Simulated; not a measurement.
# PtS2(001) (P-3m1 bulk, slab 7 Å thick) with one adsorbed SiH3 per surface cell: what a tunnelling microscope would see

Aim: relax PtS2(001) (P-3m1 bulk, slab 7 Å thick) with one adsorbed SiH3 per surface cell, then simulate its STM images at several biases, and see how charge moves on adsorption.

The COD entry's cell or inner coordinates are ideal or old and differ from later refinements, so a difference from it is no clean test against experiment.

Method: DFT PBEsol+D3(BJ), scalar-relativistic, plane waves, PAW.

## (1) The starting structure

It takes space group P1 (No. 1, triclinic). The conventional cell has a = 3.543 Å, b = 3.543 Å, c = 27.388 Å, α = 90.00°, β = 90.00°, γ = 120.00°. S (site symmetry 1) is surrounded by 3 Pt at 2.40 Å. Around Pt (site symmetry 1) lie 6 S at 2.40 Å. S (site symmetry 1) is surrounded by 3 H at 1.87 to 2.51 Å and 2 Si at 2.21 Å and 3 Pt at 2.40 Å. Around Si (site symmetry 1) lie 3 H at 1.49 Å. H (site symmetry 1) has 1 Si at 1.49 Å as nearest neighbours. Only part of the 10 independent sites is listed.

As a file:

```cif
data_structure
_symmetry_space_group_name_H-M 'P 1'
_symmetry_Int_Tables_number 1
_cell_length_a 3.5432
_cell_length_b 3.5432
_cell_length_c 27.3878
_cell_angle_alpha 90.000
_cell_angle_beta 90.000
_cell_angle_gamma 120.000
_cell_volume 297.77
loop_
_atom_site_label
_atom_site_type_symbol
_atom_site_fract_x
_atom_site_fract_y
_atom_site_fract_z
_atom_site_occupancy
S1 S 0.66667 0.33333 0.32861 1
Pt1 Pt 0.00000 0.00000 0.37461 1
S2 S 0.33333 0.66667 0.42060 1
S3 S 0.66667 0.33333 0.51259 1
Pt2 Pt 0.00000 0.00000 0.55859 1
S4 S 0.33333 0.66667 0.60458 1
Si1 Si 0.83333 0.66667 0.65278 1
H1 H 0.45632 0.25556 0.67139 1
H2 H 0.24444 0.70076 0.67139 1
H3 H 0.79924 0.04368 0.67139 1
```

Slab cut from the bulk at the bulk's listed lattice constants, lower half held.

## (2) Relaxing the atoms

The input, input.yaml:

```yaml
crystal:
  lattice:
    - [3.54319948, 0.0, 0.0]
    - [-1.77159974, 3.06850076, 0.0]
    - [0.0, 0.0, 27.387810242]
  atoms:
    - { symbol: S, position: [0.66666667, 0.33333333, 0.3286133473] }
    - { symbol: Pt, position: [0.0, 0.0, 0.3746082636] }
    - { symbol: S, position: [0.33333333, 0.66666667, 0.4206031798] }
    - { symbol: S, position: [0.66666667, 0.33333333, 0.5125930123] }
    - { symbol: Pt, position: [0.0, 0.0, 0.5585879285] }
    - { symbol: S, position: [0.33333333, 0.66666667, 0.6045828448] }
    - { symbol: Si, position: [0.83333333, 0.66666667, 0.6527794691], spin: 1.0 }
    - { symbol: H, position: [0.4563240698, 0.2555593465, 0.6713866527] }
    - { symbol: H, position: [0.2444406534, 0.7007647333, 0.6713866527] }
    - { symbol: H, position: [0.7992352668, 0.0436759302, 0.6713866527] }
basis:
  ecutwfc: 600.0
  fft_grid_basis: typed
kpoints:
  mp_grid: { grid: [9, 9, 1] }
hamiltonian:
  xc: pbesol
  dispersion: d3bj
  pseudopotentials: { kind: paw }
scf:
  occupations: { method: gaussian, width: 0.05 }
output:
  forces: true
  eigenvalues: true
  populations: true
efield:
  axis: 3
  dipole_correction: true
  ramp_width: 0.04
magnetization:
  spin_polarized: true
relax:
  adjacent_minimum: "off"
  f_tol: 0.04
  max_steps: 40
  constraints: [{ sites: [0, 1, 2] }]
```

On the command line:

```console
$ dft run input.yaml --threads 2 --pin off --max-ram 4423MiB --backend cpu --events-out ev --progress --plain --runs-dir out
```

Standard output:

```text
Warning: RAYON_NUM_THREADS=2 ignored (pool sized by the plan → 2); use --threads N
Engine: dft, x86_64-unknown-linux-gnu
Pseudopotentials: kind: paw
Pseudopotential: S, paw, valence charge 6, recommended cutoff 420 eV (normal), S.paw
Pseudopotential: Pt, paw, valence charge 18, recommended cutoff 420 eV (normal), Pt.paw
Pseudopotential: Si, paw, valence charge 4, recommended cutoff 420 eV (normal), Si.paw
Pseudopotential: H, paw, valence charge 1, recommended cutoff 420 eV (normal), H.paw
Functional definition: PBEsol
  exchange = pbesol_x
  correlation = pbesol_c
Crystal: 10 atoms, lattice volume = 297.769 Å³
Basis set: ecut = 600 eV, 9895 PW (Γ), exchange–correlation on 60×60×450 points (8 copies of the dense FFT grid, shifted against one another)
Bands: 44, of which v1, the nominal top of the filled ones, is band 34 counted from 1 (33 counted from 0)
Symmetry: 1 space group operations
k-points: 41 of 81 (time reversal used)
Non-local potential: S, projectors of the file, l = 0: 2, l = 1: 2, l = 2: 2
Non-local potential: Pt, projectors of the file, l = 0: 3, l = 1: 2, l = 2: 2, l = 3: 1
Non-local potential: Si, projectors of the file, l = 0: 2, l = 1: 2, l = 2: 2
Non-local potential: H, projectors of the file, l = 0: 2, l = 1: 1
PAW form: soft (Blöchl's): semilocal exchange-correlation on the pseudo side does not see the compensation charge
PAW frozen core: S, regenerated for the run's functional, and the local potential with it (the file was generated under x = pbe(κ = 0.804, μ = 0.2195149727645171), c = pbe(β = 0.06672455060314922))
PAW frozen core: Pt, regenerated for the run's functional, and the local potential with it (the file was generated under x = pbe(κ = 0.804, μ = 0.2195149727645171), c = pbe(β = 0.06672455060314922))
PAW frozen core: Si, regenerated for the run's functional, and the local potential with it (the file was generated under x = pbe(κ = 0.804, μ = 0.2195149727645171), c = pbe(β = 0.06672455060314922))
PAW one-centre angular grid: S, 110 points (default); XC on 64 Gauss nodes
PAW one-centre angular grid: Pt, 590 points (default); XC on 64 Gauss nodes
PAW one-centre angular grid: Si, 110 points (default); XC on 64 Gauss nodes
PAW one-centre angular grid: H, 110 points (default); XC on 64 Gauss nodes
Starting moments: Σ|m| = 1 μB on 1 of 10 sites
Initial wavefunctions: pseudopotential atomic-orbital guess
Functional: x = pbesol(κ = 0.804, μ = 0.12345679012345678), c = pbesol(β = 0.046)
SCF iter   1: F=—  HF=-28978.059381 eV  |F-HF|=—  |Δ(HF+E_count)|=         —  Δρ=3.68e-2 (↑3.45e-2 ↓3.68e-2)  dr2=2.27e1  dr2_m=4.96e-2  M=0.375 μB ∫|m|=0.385 μB  β_m=0.48  ethr=3.10e-3  p=-0.000 e·Å  D=-6.60e-8 V/Å  ΔV_dip=0.00 eV  dr2_dipole=7.53e-1  V_vac-E_F(+/−)=4.94/4.94 eV  ⟨swp⟩=10.3  Hψ=20332  notcnv=0  defer=30
Mixer restart at iter 1: flushing history
efield: sawtooth ramp at fractional position 0.9800 (placed from the atoms, in the widest stretch of the axis that holds none; the zero of the levels goes with the place), width 0.0400; the density the first Hamiltonian is built on has a dipole p = -0.000 e·Å; the dipole correction subtracts the counter field D = -6.60e-8 V/Å, which shifts the + side's vacuum level by +0.00 eV against the − side's; the planar-averaged density in the ramp window peaks in size at 1.9e-6 e/Å³
preconditioner: auto → LDOS  [metal: Δε(μ)=0.023 eV  Ē_g=9.643 eV  σ=0.050 eV  W_gap=0.25  n_scr=48 (ndim 8)  ℏωp=15.4 eV  f_vac=0.538  D(μ)=3.54/eV (n_scr^D=12)]
spin=Collinear: LDOS preconditioning applied to the charge; magnetization (m = ρ↑ − ρ↓) channel mixes plain (no charge-response kernel on spin).
SCF iter   2: F=—  HF=-28976.850694 eV  |F-HF|=—  |Δ(HF+E_count)|=    1.21e0  Δρ=2.27e-2 (↑2.14e-2 ↓2.27e-2)  dr2=9.24e0  dr2_m=1.87e-2  M=0.280 μB ∫|m|=0.293 μB  β_m=0.40  ethr=3.10e-3  p=0.069 e·Å  D=4.19e-2 V/Å  ΔV_dip=-1.15 eV  dr2_dipole=7.73e-1  V_vac-E_F(+/−)=4.58/5.73 eV  ⟨swp⟩=3.0  Hψ=6646  notcnv=0  defer=413
density mixer auto → msr1: a metal under ldos (density of states about μ 0.60 of a free-electron gas's, 48 screened modes)
SCF iter   3: F=—  HF=-28976.944207 eV  |F-HF|=—  |Δ(HF+E_count)|=   9.35e-2  Δρ=1.23e-2 (↑1.22e-2 ↓1.23e-2)  dr2=3.41e0  dr2_m=3.26e-3  M=0.221 μB ∫|m|=0.229 μB  β_m=0.51  ethr=3.10e-3  p=0.068 e·Å  D=4.15e-2 V/Å  ΔV_dip=-1.14 eV  dr2_dipole=2.62e-1  V_vac-E_F(+/−)=4.22/5.36 eV  ⟨swp⟩=2.5  Hψ=4915  notcnv=0  defer=420
SCF iter   4: F=—  HF=-28976.800328 eV  |F-HF|=—  |Δ(HF+E_count)|=   1.44e-1  Δρ=4.89e-3 (↑4.89e-3 ↓4.39e-3)  dr2=4.26e-1  dr2_m=1.14e-3  M=0.105 μB ∫|m|=0.114 μB  β_m=0.63  ethr=3.10e-3  p=0.074 e·Å  D=4.52e-2 V/Å  ΔV_dip=-1.24 eV  dr2_dipole=2.89e-2  V_vac-E_F(+/−)=4.12/5.36 eV  ⟨swp⟩=2.3  Hψ=4585  notcnv=0  defer=435
SCF iter   5: F=—  HF=-28976.761296 eV  |F-HF|=—  |Δ(HF+E_count)|=   3.90e-2  Δρ=2.36e-3 (↑2.36e-3 ↓2.13e-3)  dr2=1.49e-1  dr2_m=4.59e-4  M=0.060 μB ∫|m|=0.067 μB  β_m=0.62  ethr=6.37e-4  p=0.049 e·Å  D=2.99e-2 V/Å  ΔV_dip=-0.82 eV  dr2_dipole=1.12e-3  V_vac-E_F(+/−)=4.34/5.16 eV  ⟨swp⟩=2.7  Hψ=5317  notcnv=0  defer=448
SCF iter   6: F=—  HF=-28976.750410 eV  |F-HF|=—  |Δ(HF+E_count)|=         —  Δρ=1.02e-3 (↑1.02e-3 ↓8.87e-4)  dr2=2.43e-2  dr2_m=1.15e-4  M=0.038 μB ∫|m|=0.042 μB  β_m=0.62  ethr=2.22e-4  p=0.051 e·Å  D=3.11e-2 V/Å  ΔV_dip=-0.85 eV  dr2_dipole=5.37e-4  V_vac-E_F(+/−)=4.47/5.32 eV  ⟨swp⟩=2.4  Hψ=5109  notcnv=0  defer=448
SCF iter   7: F=—  HF=-28976.748918 eV  |F-HF|=—  |Δ(HF+E_count)|=   1.49e-3  Δρ=5.40e-4 (↑5.40e-4 ↓4.54e-4)  dr2=5.50e-3  dr2_m=4.48e-5  M=0.025 μB ∫|m|=0.028 μB  β_m=0.79  ethr=3.63e-5  p=0.047 e·Å  D=2.88e-2 V/Å  ΔV_dip=-0.79 eV  dr2_dipole=3.86e-5  V_vac-E_F(+/−)=4.53/5.32 eV  ⟨swp⟩=1.5  Hψ=4337  notcnv=0  defer=448
SCF iter   8: F=—  HF=-28976.748680 eV  |F-HF|=—  |Δ(HF+E_count)|=   2.37e-4  Δρ=2.16e-4 (↑2.16e-4 ↓1.82e-4)  dr2=1.03e-3  dr2_m=9.20e-6  M=0.014 μB ∫|m|=0.015 μB  β_m=0.73  ethr=8.21e-6  p=0.045 e·Å  D=2.71e-2 V/Å  ΔV_dip=-0.74 eV  dr2_dipole=3.77e-7  V_vac-E_F(+/−)=4.57/5.31 eV  ⟨swp⟩=2.3  Hψ=5520  notcnv=0  defer=448
SCF iter   9: F=—  HF=-28976.748555 eV  |F-HF|=—  |Δ(HF+E_count)|=   1.25e-4  Δρ=6.84e-5 (↑6.84e-5 ↓5.87e-5)  dr2=1.03e-4  dr2_m=1.99e-6  M=0.007 μB ∫|m|=0.007 μB  β_m=0.78  ethr=1.54e-6  p=0.045 e·Å  D=2.71e-2 V/Å  ΔV_dip=-0.74 eV  dr2_dipole=1.76e-5  V_vac-E_F(+/−)=4.58/5.32 eV  ⟨swp⟩=2.0  Hψ=5221  notcnv=0  defer=448
SCF iter  10: F=—  HF=-28976.748581 eV  |F-HF|=—  |Δ(HF+E_count)|=   2.59e-5  Δρ=2.72e-5 (↑2.72e-5 ↓1.94e-5)  dr2=1.52e-5  dr2_m=8.27e-7  M=0.005 μB ∫|m|=0.005 μB  β_m=0.80  ethr=1.54e-7  p=0.045 e·Å  D=2.71e-2 V/Å  ΔV_dip=-0.74 eV  dr2_dipole=5.78e-6  V_vac-E_F(+/−)=4.58/5.32 eV  ⟨swp⟩=2.4  Hψ=5562  notcnv=0  defer=448
SCF iter  11: F=—  HF=-28976.748582 eV  |F-HF|=—  |Δ(HF+E_count)|=   1.40e-6  Δρ=1.67e-5 (↑1.67e-5 ↓1.27e-5)  dr2=5.80e-6  dr2_m=3.35e-7  M=0.003 μB ∫|m|=0.003 μB  β_m=0.79  ethr=2.27e-8  p=0.045 e·Å  D=2.72e-2 V/Å  ΔV_dip=-0.74 eV  dr2_dipole=1.67e-6  V_vac-E_F(+/−)=4.58/5.33 eV  ⟨swp⟩=2.6  Hψ=5496  notcnv=0  defer=448
SCF iter  12: F=—  HF=-28976.748583 eV  |F-HF|=—  |Δ(HF+E_count)|=   3.72e-7  Δρ=8.53e-6 (↑8.53e-6 ↓6.48e-6)  dr2=7.53e-7  dr2_m=8.85e-8  M=0.002 μB ∫|m|=0.002 μB  β_m=0.77  ethr=8.66e-9  p=0.045 e·Å  D=2.72e-2 V/Å  ΔV_dip=-0.74 eV  dr2_dipole=1.69e-7  V_vac-E_F(+/−)=4.58/5.33 eV  ⟨swp⟩=2.8  Hψ=5641  notcnv=0  defer=448
SCF iter  13: F=-28976.748583 eV  HF=-28976.748583 eV  |F-HF|=4.02e-8  |Δ(HF+E_count)|=   2.59e-7  Δρ=3.07e-6 (↑2.85e-6 ↓3.07e-6)  dr2=1.03e-7  dr2_m=1.34e-8  M=0.001 μB ∫|m|=0.001 μB  ethr=1.12e-9  p=0.045 e·Å  D=2.72e-2 V/Å  ΔV_dip=-0.74 eV  dr2_dipole=2.25e-8  V_vac-E_F(+/−)=4.58/5.33 eV  ⟨swp⟩=13.8  Hψ=18071  notcnv=0
WARN: the starting moments were not kept: the SCF closed with an absolute magnetisation of 6.4e-4 μB, where they sum to 1 μB in size (1 site). That is at most 0.1 of that sum. Measured as dr2_m measures the in/out step, that magnetisation stands 4.7e-8 eV from none, at or under the dr2_threshold of 4.0e-5 eV: it is no larger than a step whose dr2_m would equal this threshold. The system may hold no moment; this SCF shows only that its start led to no more than that. To try another start: raise the starting moments (crystal.atoms[].spin, magnetization.per_species, magnetization.initial_magnetization, or on a non-collinear deck that types none of these the spinor_matrix: blocks that start its atoms; where the total moment is fixed, keep their sum and leave initial_magnetization as it is; typed ones take the place of any that the run laid by itself, positive ones on a crystal's lanthanoids without a Hubbard term where scf.initial_density.shell_occupations: [] is typed) or, if the notice of its spin-set hold's release reads "site moments contracting" or "site moments show no strong build", lengthen the hold (scf.mixing.spin_hold: { on: { confirm: 4 } }). Each may lead to a state that holds a moment. A second SCF, from the converged charge density, with the starting moments and any scf.initial_density.shell_occupations laid on it anew, would have followed, and was not run: the deck does not ask for one (magnetization.retry_lost_moments is false, the default). To let it run, set magnetization.retry_lost_moments: true and run the deck again, where that key's refused combinations let it; where memory then withholds it, that run's warning says so.
SCF 1 converged in 13 iterations: F = -28976.748583 eV  dr2 = 1.03e-7
relax step   1: F+E_penalty+E_count = -28976.74858285 eV  Δ(F+E_penalty+E_count) = +0.000e0 eV  max|allowed force component| = 3.748e0 eV/Å  Δτ_max = 0.0000 Å  (13 SCF iters, dr2 threshold 4.00e-5 eV, accepted)
[... from here on, the SCF cycles and remarks between the steps are left out ...]
relax step   2: F+E_penalty+E_count = -28977.91869728 eV  Δ(F+E_penalty+E_count) = -1.170e0 eV  max|allowed force component| = 1.657e0 eV/Å  Δτ_max = 0.1951 Å  (7 SCF iters, dr2 threshold 1.00e-4 eV, accepted)
relax step   3: F+E_penalty+E_count = -28978.40963719 eV  Δ(F+E_penalty+E_count) = -4.909e-1 eV  max|allowed force component| = 9.245e-1 eV/Å  Δτ_max = 0.1950 Å  (8 SCF iters, dr2 threshold 1.00e-4 eV, accepted)
relax step   4: F+E_penalty+E_count = -28978.73937995 eV  Δ(F+E_penalty+E_count) = -3.297e-1 eV  max|allowed force component| = 1.234e0 eV/Å  Δτ_max = 0.1951 Å  (8 SCF iters, dr2 threshold 1.00e-4 eV, accepted)
relax step   5: F+E_penalty+E_count = -28978.99754351 eV  Δ(F+E_penalty+E_count) = -2.582e-1 eV  max|allowed force component| = 9.646e-1 eV/Å  Δτ_max = 0.2000 Å  (8 SCF iters, dr2 threshold 1.00e-4 eV, accepted)
relax step   6: F+E_penalty+E_count = -28979.10293465 eV  Δ(F+E_penalty+E_count) = -1.054e-1 eV  max|allowed force component| = 8.242e-1 eV/Å  Δτ_max = 0.1788 Å  (8 SCF iters, dr2 threshold 1.00e-4 eV, accepted)
relax step   7: F+E_penalty+E_count = -28979.15566115 eV  Δ(F+E_penalty+E_count) = -5.273e-2 eV  max|allowed force component| = 4.245e-1 eV/Å  Δτ_max = 0.0732 Å  (5 SCF iters, dr2 threshold 1.00e-4 eV, accepted)
relax step   8: F+E_penalty+E_count = -28979.13730787 eV  Δ(F+E_penalty+E_count) = +1.835e-2 eV  max|allowed force component| = 4.855e-1 eV/Å  Δτ_max = 0.2000 Å  (7 SCF iters, dr2 threshold 4.78e-5 eV, rejected (line search))
relax step   9: F+E_penalty+E_count = -28979.17905671 eV  Δ(F+E_penalty+E_count) = -2.340e-2 eV  max|allowed force component| = 3.028e-2 eV/Å  Δτ_max = 0.0763 Å  (10 SCF iters, accepted)
SCF converged after 10 iterations
Magnetization: -0.0000 μB (33.5000 up, 33.5000 down)
Absolute magnetization: 0.0000 μB (∫|ρ↑−ρ↓|, with the PAW one-centre terms)
Spin contamination: 0.0000 ħ² per cell (⟨S²⟩ above its minimum at these occupations)
Per-site moments (μB) at R_I (Å): [(-4.882229807560306e-7, 0.9909962269000493), (-4.5157005767670225e-7, 0.9909962263076705), (1.204604648919973e-7, 0.9909962263076705), (-2.2521013950006447e-6, 0.9534865802519054), (-3.3000216843369718e-6, 0.9534865802519054), (-6.671763768462461e-7, 0.9023101970272918), (-7.792445555052194e-8, 0.6098633132737037), (1.540669308251965e-7, 0.6098633132737037), (1.3234143020509199e-7, 0.6186988675344872), (-1.2423548195023091e-7, 0.615475700411701)]
Free energy (F): -28979.179057 eV
Harris-Foulkes:  -28979.179057 eV  (|F-HF|=8.84e-9)
Internal energy: -28979.175604 eV  (E = F + TS)
E sigma→0 (E₀):  -28979.177330 eV
Entropy (-TS):   -0.003453 eV (-0.345 meV/atom)
Fermi energy:    2.291757 eV
Dipole field:    D = 0.048878 V/Å  (p = 0.080432 e·Å, saw-weighted, corrected)
Work function:   Φ+ = 3.8550 eV   Φ− = 5.1936 eV
Levels:          The Fermi level and band energies are counted from a zero that moves with the ramp; work functions are not
--- Per-component energies (eV) ---
  E_band       = -1202.219468
  E_kinetic    = 1788.720226
  E_local      = -74310.245265  (includes V_loc(G=0)·N_el)
  E_nonlocal   = 550.283348
  E_hartree    = 36206.025415
  E_xc         = -988.397465
  E_vxc        = -1038.434306  (∫ρ·V_xc dr)
  E_paw        = -21469.512211  (= ΣΔE_a)
  E_vpaw       = -606.493882  (= ΣTr[D̂ρ^β])
  E_aug_tail   = 0.000053  (compensation charges beyond the density's cutoff)
  E_efield     = 0.001966  (sawtooth field / dipole correction)
  E_vefield    = 1.922005  (∫n·V_field dr)
  E_ewald      = 29245.387288
  E_disp       = -2.292277  (pairwise vdW)
  E_core_change = 0.853320  (= ΣΔE_core)
  E_smearing   = -0.003453  (= −TS)
  E_closure    = -0.000000  (closes the sum)
  Σ components = -28979.179057   (vs F -28979.179057, Δ=0.00e0)
--- Forces (eV/Å), atoms counted from 1 ---
  atom   1  S      0.04709838     0.04977306     0.57846638
  atom   2  Pt     0.07672782     0.01772487     0.16638605
  atom   3  S     -0.12502367    -0.06066784    -0.76009726
  atom   4  S      0.00632089     0.02663959     0.01117977
  atom   5  Pt    -0.00573007    -0.02965798     0.02376234
  atom   6  S      0.00074881     0.00458778    -0.02394673
  atom   7  Si    -0.03028094     0.00709965     0.00212800
  atom   8  H      0.00238962     0.00595552     0.01398207
  atom   9  H      0.02238536    -0.01005730     0.00291269
  atom  10  H      0.00536280    -0.01139194    -0.01472995
  max |Σ_I F_I| component: 4.34e-5 eV/Å
--- Band table (eV; the first three rows and the last of 82) ---
  k-point 0 ↑: bands = ["-97.3926", "-97.1205", "-51.5786", "-51.5638", "-51.5073", "-51.4976", "-51.4022", "-51.0640", "-13.7888", "-13.1038", "-12.0937", "-10.7111", "-9.0292", "-5.2359", "-4.6768", "-4.4134", "-4.4093", "-4.1703", "-3.8466", "-2.1490", "-1.9046", "-1.7611", "-1.7570", "-1.5725", "-0.9600", "-0.3168", "0.0466", "0.2400", "0.3281", "0.7012", "0.7521", "0.9489", "1.7672", "3.0011", "3.5163", "4.2671", "4.3316", "4.8467", "5.7824", "5.9931", "6.2849", "6.4828", "6.8782", "7.0410"]
[... 3 lines left out ...]
--- Relaxed structure (9 steps of the walk, 8 accepted, 0 SCFs on fresh bases) ---
  F+E_penalty+E_count = -28979.17905671 eV   max|allowed force component| = 3.028e-2 eV/Å
  atoms:
    - { symbol: S, position: [0.6666666700000001, 0.33333333, 0.3286133473] }
    - { symbol: Pt, position: [0.0, 0.0, 0.3746082636] }
    - { symbol: S, position: [0.33333333, 0.66666667, 0.42060317980000006] }
    - { symbol: S, position: [0.6942355736204973, 0.3522103248002056, 0.4947455731765793] }
    - { symbol: Pt, position: [0.0029455953848800173, 0.002144664501676196, 0.5373622871223757] }
    - { symbol: S, position: [0.24743537559510315, 0.6274754917853438, 0.5890833105533065] }
    - { symbol: Si, position: [0.9032227426851108, 0.5686096305228727, 0.6574722696164651] }
    - { symbol: H, position: [0.45358062422880574, 0.19835443020054627, 0.6621837025420612] }
    - { symbol: H, position: [0.17072982154691363, 0.5796559748082916, 0.7004705628893236] }
    - { symbol: H, position: [0.8507146446508581, -0.039828232830561354, 0.6608755296642103] }
--- Löwdin populations: 10 sites ---
  site symbol       q [e]    m [muB]
     0      S      6.2250    -0.0000
     1     Pt     17.3661    -0.0000
     2      S      6.1677     0.0000
     3      S      6.1097    -0.0000
     4     Pt     17.4856    -0.0000
     5      S      6.2376    -0.0000
     6     Si      3.5059    -0.0000
     7      H      1.0961     0.0000
     8      H      1.0725     0.0000
     9      H      1.1068    -0.0000
  spilling = 0.009357 (of n_electrons = 67.000000)
```

Run time: 30 min. Hardware: 2 threads of AMD EPYC 7R43 (Zen 3), shared host; peak memory 1.8 GiB.

Relaxation path:

| step | energy from step 1 (eV/cell) | largest force component (eV/Å) |
| --- | --- | --- |
| 1 | 0.0000 | 3.7485 |
| 2 | -1.1701 | 1.6569 |
| 3 | -1.6611 | 0.9245 |
| 4 | -1.9908 | 1.2336 |
| 5 | -2.2490 | 0.9646 |
| 6 | -2.3544 | 0.8242 |
| 7 | -2.4071 | 0.4245 |
| 8 | -2.3887 | 0.4855 |
| 9 | -2.4305 | 0.0303 |

Step 1 is the start. Step 8 was tried and not accepted.

The cell repeats along c, and a dipole correction in the vacuum removes the field between the copies.

Atoms 1, 2, 3, counted from 1, stay fixed.

Read from this run: work function 3.85 eV (top face), 5.19 eV (bottom face); dipole along +c 0.080 e·Å per cell.

(Continued in part 2 of 2.)
